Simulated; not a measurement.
**Os: stress in a strained cell**

Os is deformed so: equal xx and yy strain of -1 %. What stress and forces result, by LAPW, PAW and all-electron datasets made for the crystal?

Program: an electronic-structure code. Level of theory: DFT PBEsol, scalar-relativistic. These are calculated values, not measurements.

6 further runs of the same task are left out: 6 that didn't finish.

## Step 1: The starting structure

Symmetry: P6_3/mmc, No. 194, hexagonal system. The conventional cell has a = 2.734 Å, b = 2.734 Å, c = 4.320 Å, α = 90.00°, β = 90.00°, γ = 120.00°. Around Os (site symmetry -6m2) lie 12 Os at 2.68 to 2.73 Å.

Structure file:

```
CELL_PARAMETERS angstrom
2.73410 0.00000 0.00000
-1.36705 2.36780 0.00000
0.00000 0.00000 4.31970
ATOMIC_POSITIONS crystal
Os 0.33333 0.66667 0.25000
Os 0.66667 0.33333 0.75000
```

Atoms are numbered in the order of the input: Os1, Os2.

## Step 2: After the deformation

Space group P6_3/mmc before, P6_3/mmc after.

## Step 3: LAPW, all electrons

Contents of input.yaml:

```yaml
crystal:
  lattice:
    - [2.7067589757, 0.0, 0.0]
    - [-1.3533794879, 2.344122035, 0.0]
    - [0.0, 0.0, 4.3197]
  atoms:
    - { symbol: Os, position: [0.3333333333, 0.6666666667, 0.25] }
    - { symbol: Os, position: [0.6666666667, 0.3333333333, 0.75] }
kpoints:
  mp_grid: { grid: [15, 15, 9] }
  band_path:
    path:
      - [0.0, 0.0, 0.0]
      - [0.5, 0.0, 0.0]
      - [0.3333333333, 0.3333333333, 0.0]
      - [0.0, 0.0, 0.0]
      - [0.0, 0.0, 0.5]
      - [0.5, 0.0, 0.5]
      - [0.3333333333, 0.3333333333, 0.5]
      - [0.0, 0.0, 0.5]
      - [0.5, 0.0, 0.5]
    npoints: 5
scf:
  occupations: { method: fermi_dirac, width: 0.05 }
hamiltonian:
  xc: pbesol
  pseudopotentials: { kind: all_electron, lapw: { basis_error: 0.0005 } }
output:
  forces: true
  stress: true
  eigenvalues: true
```

Command:

```
$ dft run input.yaml --threads 1 --pin off --max-ram 3072MiB --backend cpu --events-out ev --progress --plain --runs-dir out
```

Output, cut to the lines that bear on the results:

```text
LAPW: plane waves up to 9.177 Å⁻¹, error target 5.0e-4 eV per atom; small_component_spin mean_spin; Os in spheres of 1.333 Å, 46 of its electrons in bands, Dirac shells []
[...]
Pseudopotentials: kind: all_electron
Pseudopotential: Os, LAPW, valence charge 46, Koelling and Harmon's equation, gaussian nucleus
Functional definition: PBEsol
[...]
Crystal: 2 atoms, lattice volume = 27.408 Å³
Basis set: ecut = 320.87936518255606 eV, 373 PW (Γ), exchange–correlation at level 2
Bands: 56, of which v1, the nominal top of the filled ones, is band 46 counted from 1 (45 counted from 0)
Symmetry: 24 space group operations
Space group: P63/mmc (ITA 194), of the structure as read, at distance tolerance 3.0e-5 Å
k-points: 135 of 2025
[...]
SCF iter   1: F=—  HF=-938585.239395 eV  |F-HF|=—  |Δ(HF+E_count)|=         —  Δρ=2.90e-2  dr2=9.53e-2  ethr=1.03e-4  ⟨swp⟩=3.0  Hψ=46825  notcnv=0
[...]
SCF iter   8: F=-938584.894325 eV  HF=-938584.894325 eV  |F-HF|=2.81e-8  |Δ(HF+E_count)|=   2.43e-7  Δρ=1.77e-5  dr2=7.83e-8  ethr=1.29e-9  ⟨swp⟩=2.0  Hψ=21918  notcnv=0
[...]
NSCF: frozen V_eff on 41 k-points
SCF converged after 8 iterations
Free energy (F): -938584.894325 eV
[...]
E sigma→0 (E₀):  -938584.890228 eV
Entropy (-TS):   -0.008194 eV (-4.097 meV/atom)
Fermi energy:    33.331068 eV
[...]
--- Forces (eV/Å), atoms counted from 1 ---
  atom   1  Os     0.00000000     0.00000000     0.00000000
  atom   2  Os     0.00000000    -0.00000000     0.00000000
[...]
--- Stress (GPa, compression-positive) ---
        7.717913       0.000000       0.000000
        0.000000       7.717913       0.000000
        0.000000       0.000000       2.103450
  P = ⅓ Tr σ = 5.8464 GPa (58.464 kbar)
--- Band table (eV; the first three rows and the last of 135) ---
[...]
```

Run time: 81 s. Hardware: 1 thread of Arm Neoverse V2, shared host; peak memory 0.71 GiB.

In short: pressure 5.85 GPa; no gap.

## Step 4: PAW with frozen cores

Contents of input.yaml:

```yaml
crystal:
  lattice:
    - [2.7067589757, 0.0, 0.0]
    - [-1.3533794879, 2.344122035, 0.0]
    - [0.0, 0.0, 4.3197]
  atoms:
    - { symbol: Os, position: [0.3333333333, 0.6666666667, 0.25] }
    - { symbol: Os, position: [0.6666666667, 0.3333333333, 0.75] }
kpoints:
  mp_grid: { grid: [15, 15, 9] }
scf:
  occupations: { method: fermi_dirac, width: 0.05 }
hamiltonian:
  xc: pbesol
  pseudopotentials: { kind: paw }
output:
  forces: true
  stress: true
  eigenvalues: true
  efg: { contact_densities: true }
```

Command:

```
$ dft run input.yaml --threads 1 --pin off --max-ram 3072MiB --backend cpu --events-out ev --progress --plain --runs-dir out
```

Output, cut to the lines that bear on the results:

```text
Os: output.efg is read without spin–orbit coupling, which moves field gradients at and beside such atoms by some per cent and up to a factor of two; PAW files take it under magnetization.noncollinear and magnetization.spin_orbit
[...]
Pseudopotentials: kind: paw
Pseudopotential: Os, paw, valence charge 16, recommended cutoff 420 eV (normal)
[... 1 set-up line as earlier in the session ...]
[...]
Crystal: 2 atoms, lattice volume = 27.408 Å³
Basis set: ecut = 420 eV, 537 PW (Γ), exchange–correlation on 40×40×60 points (8 copies of the dense FFT grid, shifted against one another)
Bands: 20, of which v1, the nominal top of the filled ones, is band 16 counted from 1 (15 counted from 0)
[... 2 set-up lines as earlier in the session ...]
k-points: 135 of 2025
[...]
  atom   2  Os    -0.00000000    -0.00000000     0.00000000
[...]
--- Stress (GPa, compression-positive) ---
        7.734944       0.000000       0.000000
        0.000000       7.734944       0.000000
        0.000000       0.000000       2.134216
  P = ⅓ Tr σ = 5.8680 GPa (58.680 kbar)
--- PAW observables at the nuclei: V_zz in 10²¹ V/m², potentials from the cell's mean, atoms counted from 1 ---
  atom   1  Os V_zz =    -4.409299   η = 0.0000   by run symmetry: allowed
            electrostatic potential = -15470.812405 V   contact ρ = 10298597.938959 e/Å³
  atom   2  Os V_zz =    -4.409299   η = 0.0000   by run symmetry: allowed
            electrostatic potential = -15470.812405 V   contact ρ = 10298597.938959 e/Å³
--- Band table (eV; the first three rows and the last of 135) ---
  k-point 0: bands = ["-60.1379", "-60.0151", "-20.1781", "-19.1661", "-19.1661", "-18.9850", "-18.9850", "-18.9464", "15.3174", "18.4542", "23.3388", "23.3388", "23.4725", "24.1857", "24.1857", "24.9747", "24.9747", "26.3749", "28.2457", "28.2457"]
[...]
```

Run time: 3.9 s. Hardware: 1 thread of Arm Neoverse V2, shared host; peak memory 0.37 GiB.

Result: pressure 5.87 GPa; no gap; Vzz Os1 -4.41 (η = 0.00) (10²¹ V/m²).

## Step 5: All-electron PAW on datasets made for the crystal

input.yaml: that of step 4 with these lines changed.

```diff
@@ -14,3 +14,3 @@
   xc: pbesol
-  pseudopotentials: { kind: paw }
+  pseudopotentials: { kind: all_electron, datasets: crystal }
 output:
```

Command:

```
$ dft run input.yaml --threads 1 --pin off --max-ram 3072MiB --backend cpu --events-out ev --progress --plain --runs-dir out
```

Output, cut to the lines that bear on the results:

```text
[...]
band count auto-derived: 13 (N_el = 16.0; filled up to band 8; 12 by the electrons, moments and atoms)
Os: output.efg is read without spin–orbit coupling, which moves field gradients at and beside such atoms by some per cent and up to a factor of two; PAW files take it under magnetization.noncollinear and magnetization.spin_orbit
[...]
[... 1 set-up line as earlier in the session ...]
Pseudopotential: Os, paw, valence charge 30, recommended cutoff 320 eV (normal), Koelling and Harmon's equation, gaussian nucleus
[... 1 set-up line as earlier in the session ...]
[...]
Crystal: 2 atoms, lattice volume = 27.408 Å³
Basis set: ecut = 320 eV, 349 PW (Γ), exchange–correlation on 32×32×54 points (8 copies of the dense FFT grid, shifted against one another)
Bands: 13, of which v1, the nominal top of the filled ones, is band 8 counted from 1 (7 counted from 0)
[... 1 set-up line as earlier in the session ...]
[...]
  atom   1  Os     0.00000000     0.00000000     0.00000000
  atom   2  Os    -0.00000000    -0.00000000     0.00000000
[...]
--- Stress (GPa, compression-positive) ---
        7.718307       0.000000       0.000000
        0.000000       7.718307       0.000000
        0.000000       0.000000       2.102492
  P = ⅓ Tr σ = 5.8464 GPa (58.464 kbar)
  It holds what live shells' own plane waves past their cutoff add
--- PAW observables at the nuclei: V_zz in 10²¹ V/m², potentials from the cell's mean, atoms counted from 1 ---
  atom   1  Os V_zz =    -4.451421   η = 0.0000   by run symmetry: allowed
            electrostatic potential = -15467.870634 V   contact ρ = 10292944.178697 e/Å³
  atom   2  Os V_zz =    -4.451421   η = 0.0000   by run symmetry: allowed
            electrostatic potential = -15467.870634 V   contact ρ = 10292944.178697 e/Å³
--- Band table (eV; the first three rows and the last of 135) ---
  k-point 0: bands = ["22.1820", "25.3132", "30.1962", "30.1962", "30.3305", "31.0428", "31.0428", "31.8317", "31.8317", "33.2326", "35.1009"]
[...]
```

Wall time 15 s (1 thread of Arm Neoverse V2, shared host); peak memory 0.59 GiB.

In short: pressure 5.85 GPa; no gap; Vzz Os1 -4.45 (η = 0.00) (10²¹ V/m²).

## Step 6: Stress and forces compared

Stress (GPa, compression positive):

| method | xx | yy | zz | yz | xz | xy |
| --- | --- | --- | --- | --- | --- | --- |
| LAPW | 7.72 | 7.72 | 2.10 | 0.00 | 0.00 | 0.00 |
| PAW | 7.73 | 7.73 | 2.13 | 0.00 | 0.00 | 0.00 |
| crystal datasets | 7.72 | 7.72 | 2.10 | 0.00 | 0.00 | 0.00 |

| method | pressure (GPa) | Vzz Os1 (10²¹ V/m²) | SCF cycles, all passes |
| --- | --- | --- | --- |
| LAPW | 5.85 | – | 8 |
| PAW | 5.87 | -4.41 | 6 |
| crystal datasets | 5.85 | -4.45 | 8 |

## Step 7: Results

```
                                 quantity                                           value
                                 pressure  LAPW 5.85, PAW 5.87, crystal datasets 5.85 GPa
largest shear or deviatoric stress (LAPW)                                        3.74 GPa
```

In words: The largest part of the stress beyond the pressure is 3.74 GPa in size, in the zz component; the atoms are carried along and not relaxed. No run of the undeformed cell stands beside it, so the pressure holds what the given cell had before the change. PAW: stress within 0.03 GPa of LAPW. Crystal datasets: stress within 0.01 GPa of LAPW. Spin-orbit coupling is left out, though the cell holds Os; in elements this heavy it can shift bands and gaps by tenths of an eV.
